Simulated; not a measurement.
**H₄OSiTe: one molecule under many settings**

How do the results and run time of H₄OSiTe respond when the settings are drawn wide?

The runs use an electronic-structure code, Gaussian basis; the settings change from run to run.

## 1. The relaxed structure

An earlier PBE0-D4 in a triple-zeta def2 set relaxation fixed the geometry. Te takes a core potential in def2 sets; no spin-orbit term is included.

7 atoms, charge 0, spin multiplicity 1.

Atoms are counted from 1 here; the program's logs count them from 0.

Bond lengths: O1–Si2 1.643 Å, O1–H4 0.959 Å, Si2–Te3 2.499 Å, Si2–H5 1.485 Å, Si2–H6 1.478 Å, Te3–H7 1.657 Å. Angles: Si2–O1–H4 117.4°, O1–Si2–Te3 113.5°, O1–Si2–H5 112.1°, O1–Si2–H6 105.5°, Te3–Si2–H5 106.3°, Te3–Si2–H6 108.1°, H5–Si2–H6 111.4°, Si2–Te3–H7 91.0°.

## 2. BHLYP/STO-3G

File in.yaml:

```yaml
crystal:
  periodic: [false, false, false]
  atoms:
    - {symbol: O, position_ang: [-1.598342, -0.072525, -0.491534]}
    - {symbol: Si, position_ang: [-0.203671, 0.570134, 0.093301]}
    - {symbol: Te, position_ang: [1.236499, -1.090078, 1.282244]}
    - {symbol: H, position_ang: [-1.540906, -0.919045, -0.937821]}
    - {symbol: H, position_ang: [0.635298, 1.155771, -0.982327]}
    - {symbol: H, position_ang: [-0.621964, 1.598412, 1.069844]}
    - {symbol: H, position_ang: [2.154484, -1.310669, -0.079406]}
basis:
  gaussian: {orbitals: STO-3G}
hamiltonian: {xc: {name: BHLYP}}
output: {forces: true}
```

Launch:

```
dft run in.yaml --threads 2 --pin off --events-out ev --progress --plain --max-ram 4352MiB
```

Standard output:

```text
Functional definition: BHLYP
  name "BHLYP"
  cite "Becke, J. Chem. Phys. 98, 1372 (1993) doi:10.1063/1.464304"
  cite "Becke, Phys. Rev. A 38, 3098 (1988) doi:10.1103/PhysRevA.38.3098"
  cite "Lee, Yang & Parr, Phys. Rev. B 37, 785 (1988) doi:10.1103/PhysRevB.37.785"
  parameter a = 0.5
  exchange = (1 - a)*b88_x + a*exact_x
  correlation = lyp_c
508 factors; integrals over basis functions are off by at most 3.5e-5 eV
mean field evaluation 1: about -188086.6010 eV, gradient 2.4e1 eV
mean field evaluation 2: about -188087.9896 eV, gradient 1.6e1 eV
mean field evaluation 4: about -188088.7596 eV, gradient 2.9e-1 eV
mean field evaluation 8: about -188088.7613 eV, gradient 9.9e-4 eV
mean field -188088.76128921 eV, -6912.1344862370 hartree, gradient 2.3e-5 eV, S^2 0.000000; 0 other end points of the search recorded, 0 dependent functions left out
the calculation of the forces begins
reference -188088.76140965 eV, -6912.1344906631 hartree; 39, 39 occupied and 6, 6 virtual orbitals, 508 factors
Total energy: -188088.76140965 eV, -6912.1344906631 hartree
Atom 0 at    -1.598342    -0.072525    -0.491534 Å, force    -1.696194     2.025904     0.828701 eV/Å
Atom 1 at    -0.203671     0.570134     0.093301 Å, force     1.156073     1.136509     0.353199 eV/Å
Atom 2 at     1.236499    -1.090078     1.282244 Å, force     0.430603    -0.081347    -0.548556 eV/Å
Atom 3 at    -1.540906    -0.919045    -0.937821 Å, force     0.720971    -1.985431    -1.058486 eV/Å
Atom 4 at     0.635298     1.155771    -0.982327 Å, force    -0.661640    -0.371631     0.809565 eV/Å
Atom 5 at    -0.621964     1.598412     1.069844 Å, force     0.293494    -0.713210    -0.921515 eV/Å
Atom 6 at     2.154484    -1.310669    -0.079406 Å, force    -0.243307    -0.010793     0.537090 eV/Å
Dipole moment:     0.010839     0.080198    -0.476012 e Å
```

Run time: 1 s. Hardware: 2 threads of Arm Neoverse V1, shared host.

Largest force 2.769 eV/Å, dipole 2.32 D.

## 3. CAM-B3LYP/def2-TZVP

Set apart from the defaults: charge +1, multiplicity 2, restricted open-shell orbitals, D3(BJ) with three-body dispersion, high accuracy.

in.yaml: that of step 2 with these lines changed.

```diff
@@ -11,4 +11,7 @@
 basis:
-  gaussian: {orbitals: STO-3G}
-hamiltonian: {xc: {name: BHLYP}}
+  gaussian: {orbitals: def2-TZVP}
+total_charge: 1
+magnetization: {spin_polarized: false, initial_magnetization: 1}
+hamiltonian: {xc: {name: CAM-B3LYP}, dispersion: d3bjatm}
+accuracy: high
 output: {forces: true}
```

Same command.

Standard output:

```text
Functional definition: CAM-B3LYP
  name "CAM-B3LYP"
  cite "Yanai, Tew & Handy, Chem. Phys. Lett. 393, 51 (2004) doi:10.1016/j.cplett.2004.06.011"
  cite "Iikura, Tsuneda, Yanai & Hirao, J. Chem. Phys. 115, 3540 (2001) doi:10.1063/1.1383587"
  cite "Becke, Phys. Rev. A 38, 3098 (1988) doi:10.1103/PhysRevA.38.3098"
  cite "Lee, Yang & Parr, Phys. Rev. B 37, 785 (1988) doi:10.1103/PhysRevB.37.785"
  cite "Vosko, Wilk & Nusair, Can. J. Phys. 58, 1200 (1980) doi:10.1139/p80-159"
  parameter alpha = 0.19
  parameter beta = 0.46
  parameter omega = 0.33/bohr
  parameter ac = 0.81
  # Exact exchange under (alpha + beta erf(omega r))/r, Becke's under what is left of 1/r.
  exchange = (1 - alpha - beta)*b88_x + beta*b88_x_sr(omega) + alpha*exact_x + beta*exact_x_lr(omega)
  correlation = (1 - ac)*vwn5_c + ac*lyp_c
2697 factors; integrals over basis functions are off by at most 1.7e-8 eV
493 factors; integrals over basis functions are off by at most 2.3e-9 eV
mean field evaluation 1: about -17264.7086 eV, gradient 8.3e1 eV
mean field evaluation 2: about -17264.8074 eV, gradient 8.2e1 eV
mean field evaluation 4: about -17274.1091 eV, gradient 2.8e1 eV
mean field evaluation 8: about -17276.5078 eV, gradient 7.8e-1 eV
mean field evaluation 16: about -17276.5212 eV, gradient 4.9e-3 eV
mean field evaluation 32: about -17195.4072 eV, gradient 1.2e2 eV
mean field evaluation 64: about -17271.2094 eV, gradient 6.0e0 eV
mean field -17276.52122020 eV, -634.9004443958 hartree, gradient 9.9e-8 eV, S^2 0.750000; 4 other end points of the search recorded, 0 dependent functions left out
the calculation of the forces begins
reference -17276.52124008 eV, -634.9004451262 hartree; 25, 24 occupied and 117, 118 virtual orbitals, 2697 factors
Total energy: -17276.66248061 eV, -634.9056356200 hartree
Atom 0 at    -1.598342    -0.072525    -0.491534 Å, force     1.133466    -0.235383     0.686450 eV/Å
Atom 1 at    -0.203671     0.570134     0.093301 Å, force    -1.881825     1.866550    -1.315066 eV/Å
Atom 2 at     1.236499    -1.090078     1.282244 Å, force     0.600354    -0.733691     0.579992 eV/Å
Atom 3 at    -1.540906    -0.919045    -0.937821 Å, force    -0.368565    -0.129716    -0.370232 eV/Å
Atom 4 at     0.635298     1.155771    -0.982327 Å, force     0.153465    -0.356374     0.295512 eV/Å
Atom 5 at    -0.621964     1.598412     1.069844 Å, force     0.309467    -0.343935     0.127136 eV/Å
Atom 6 at     2.154484    -1.310669    -0.079406 Å, force     0.053637    -0.067451    -0.003792 eV/Å
Dipole moment:     0.320792    -0.211583    -0.133671 e Å
```

Run time: 24 s. Hardware: 2 threads of Arm Neoverse V1, shared host; peak memory 0.88 GiB.

Largest force 2.959 eV/Å.

## 4. HSE06/def2-mTZVP

Set apart from the defaults: charge +1, multiplicity 2, coordinates scaled by 1.05.

File in.yaml:

```yaml
crystal:
  periodic: [false, false, false]
  atoms:
    - {symbol: O, position_ang: [-1.678259, -0.076151, -0.516111]}
    - {symbol: Si, position_ang: [-0.213854, 0.598641, 0.097966]}
    - {symbol: Te, position_ang: [1.298324, -1.144582, 1.346356]}
    - {symbol: H, position_ang: [-1.617951, -0.964997, -0.984712]}
    - {symbol: H, position_ang: [0.667063, 1.213560, -1.031444]}
    - {symbol: H, position_ang: [-0.653062, 1.678332, 1.123337]}
    - {symbol: H, position_ang: [2.262209, -1.376202, -0.083377]}
basis:
  gaussian: {orbitals: def2-mTZVP}
total_charge: 1
magnetization: {spin_polarized: true, initial_magnetization: 1}
hamiltonian: {xc: {name: HSE06}}
```

Launched as before.

Standard output:

```text
Functional definition: HSE06
  name "HSE06"
  cite "Heyd, Scuseria & Ernzerhof, J. Chem. Phys. 118, 8207 (2003) doi:10.1063/1.1564060"
  cite "Krukau, Vydrov, Izmaylov & Scuseria, J. Chem. Phys. 125, 224106 (2006) doi:10.1063/1.2404663"
  cite "Heyd & Scuseria, J. Chem. Phys. 120, 7274 (2004) doi:10.1063/1.1668634"
  cite "Ernzerhof & Perdew, J. Chem. Phys. 109, 3313 (1998) doi:10.1063/1.476928"
  cite "Perdew, Burke & Ernzerhof, Phys. Rev. Lett. 77, 3865 (1996) doi:10.1103/PhysRevLett.77.3865"
  parent pbe
  parameter a = 0.25
  parameter omega = 0.11/bohr
  # The whole range is PBE's own exchange, as in plane waves. The composition of these papers is wPBEh.
  exchange = pbe_x - a*pbe_x_sr(omega) + a*exact_x_sr(omega)
  correlation = pbe_c
955 factors; integrals over basis functions are off by at most 1.1e-3 eV
107 factors; integrals over basis functions are off by at most 4.7e-7 eV
mean field evaluation 1: about -17257.1566 eV, gradient 6.0e1 eV
mean field evaluation 2: about -17074.7098 eV, gradient 1.4e2 eV
mean field evaluation 4: about -17270.2725 eV, gradient 1.2e1 eV
mean field evaluation 8: about -17270.7825 eV, gradient 1.5e-1 eV
mean field evaluation 16: about -17270.7829 eV, gradient 5.2e-4 eV
mean field -17270.78294413 eV, -634.6895666395 hartree, gradient 4.3e-6 eV, S^2 0.754661; 0 other end points of the search recorded, 0 dependent functions left out
reference -17270.78298674 eV, -634.6895682054 hartree; 25, 24 occupied and 69, 70 virtual orbitals, 955 factors
Total energy: -17270.78298674 eV, -634.6895682054 hartree
```

Wall time 3.3 s (2 threads of Arm Neoverse V1, shared host).

⟨S²⟩ 0.755.

## 5. r2SCAN0/def2-SVP

File in.yaml:

```yaml
crystal:
  periodic: [false, false, false]
  atoms:
    - {symbol: O, position_ang: [-1.598342, -0.072525, -0.491534]}
    - {symbol: Si, position_ang: [-0.203671, 0.570134, 0.093301]}
    - {symbol: Te, position_ang: [1.236499, -1.090078, 1.282244]}
    - {symbol: H, position_ang: [-1.540906, -0.919045, -0.937821]}
    - {symbol: H, position_ang: [0.635298, 1.155771, -0.982327]}
    - {symbol: H, position_ang: [-0.621964, 1.598412, 1.069844]}
    - {symbol: H, position_ang: [2.154484, -1.310669, -0.079406]}
basis:
  gaussian: {orbitals: def2-SVP}
hamiltonian: {xc: {name: r2SCAN0}}
```

Same command.

Standard output:

```text
Functional definition: r2SCAN0
  name "r2SCAN0"
  cite "Bursch, Neugebauer, Ehlert & Grimme, J. Chem. Phys. 156, 134105 (2022) doi:10.1063/5.0086040"
  cite "Furness, Kaplan, Ning, Perdew & Sun, J. Phys. Chem. Lett. 11, 8208 (2020) doi:10.1021/acs.jpclett.0c02405"
  cite "Furness, Kaplan, Ning, Perdew & Sun, J. Phys. Chem. Lett. 11, 9248 (2020) doi:10.1021/acs.jpclett.0c03077"
  parent r2scan
  parameter a = 0.25
  parameter k0 = 0.174
  parameter k1 = 0.065
  parameter a1 = 4.9479
  exchange = (1 - a)*r2scan_x(k0 = k0, k1 = k1, a1 = a1) + a*exact_x
  correlation = r2scan_c
834 factors; integrals over basis functions are off by at most 1.1e-3 eV
mean field evaluation 1: about -17276.9106 eV, gradient 4.3e1 eV
mean field evaluation 2: about -17272.1606 eV, gradient 6.5e1 eV
mean field evaluation 4: about -17280.0520 eV, gradient 9.6e-1 eV
mean field evaluation 8: about -17280.1087 eV, gradient 8.6e-2 eV
mean field evaluation 16: about -17280.1088 eV, gradient 5.4e-6 eV
mean field -17280.10876579 eV, -635.0322842644 hartree, gradient 5.5e-6 eV, S^2 0.000000; 0 other end points of the search recorded, 0 dependent functions left out
reference -17280.10877274 eV, -635.0322845199 hartree; 25, 25 occupied and 53, 53 virtual orbitals, 834 factors
Total energy: -17280.10877274 eV, -635.0322845199 hartree
```

Run time: 2.6 s. Hardware: 2 threads of Arm Neoverse V1, shared host.

## 6. B97/def2-mTZVPP

in.yaml: that of step 5 with these lines changed.

```diff
@@ -11,3 +11,4 @@
 basis:
-  gaussian: {orbitals: def2-SVP}
-hamiltonian: {xc: {name: r2SCAN0}}
+  gaussian: {orbitals: def2-mTZVPP}
+hamiltonian: {xc: {name: B97}}
+output: {forces: true}
```

Same command.

Standard output:

```text
Functional definition: B97
  name "B97"
  cite "Becke, J. Chem. Phys. 107, 8554 (1997) doi:10.1063/1.475007"
  parameter cx = 0.1943
  parameter cx0 = 0.8094
  parameter cx1 = 0.5073
  parameter cx2 = 0.7481
  parameter css0 = 0.1737
  parameter css1 = 2.3487
  parameter css2 = -2.4868
  parameter cos0 = 0.9454
  parameter cos1 = 0.7471
  parameter cos2 = -4.5961
  exchange = spin_sum(e_x_unif_s*poly(b97_u_x, cx0, cx1, cx2)) + cx*exact_x
  correlation = spin_sum(e_c_pw_same_spin*poly(b97_u_same, css0, css1, css2))
      + integral(e_c_pw_opposite_spin*poly(b97_u_opposite, cos0, cos1, cos2))
1076 factors; integrals over basis functions are off by at most 1.0e-3 eV
mean field evaluation 1: about -17280.2741 eV, gradient 5.3e1 eV
mean field evaluation 2: about -17266.9592 eV, gradient 9.8e1 eV
mean field evaluation 4: about -17284.7299 eV, gradient 2.7e0 eV
mean field evaluation 8: about -17284.7678 eV, gradient 1.6e-1 eV
mean field evaluation 16: about -17284.7679 eV, gradient 2.7e-5 eV
mean field -17284.76791737 eV, -635.2035049270 hartree, gradient 2.7e-5 eV, S^2 0.000000; 0 other end points of the search recorded, 0 dependent functions left out
the calculation of the forces begins
reference -17284.76794158 eV, -635.2035058164 hartree; 25, 25 occupied and 82, 82 virtual orbitals, 1076 factors
Total energy: -17284.76794158 eV, -635.2035058164 hartree
Atom 0 at    -1.598342    -0.072525    -0.491534 Å, force    -0.384024    -0.053834    -0.104466 eV/Å
Atom 1 at    -0.203671     0.570134     0.093301 Å, force     0.250346     0.411293     0.037689 eV/Å
Atom 2 at     1.236499    -1.090078     1.282244 Å, force     0.138261    -0.187903     0.213214 eV/Å
Atom 3 at    -1.540906    -0.919045    -0.937821 Å, force    -0.030101    -0.131408    -0.079282 eV/Å
Atom 4 at     0.635298     1.155771    -0.982327 Å, force    -0.030202    -0.001821     0.022272 eV/Å
Atom 5 at    -0.621964     1.598412     1.069844 Å, force     0.001076    -0.017911    -0.027924 eV/Å
Atom 6 at     2.154484    -1.310669    -0.079406 Å, force     0.054644    -0.018417    -0.061503 eV/Å
Dipole moment:     0.055322    -0.114866    -0.184874 e Å
```

Wall time 5.5 s (2 threads of Arm Neoverse V1, shared host).

Largest force 0.483 eV/Å, dipole 1.08 D.

[end of part 1 of 2]
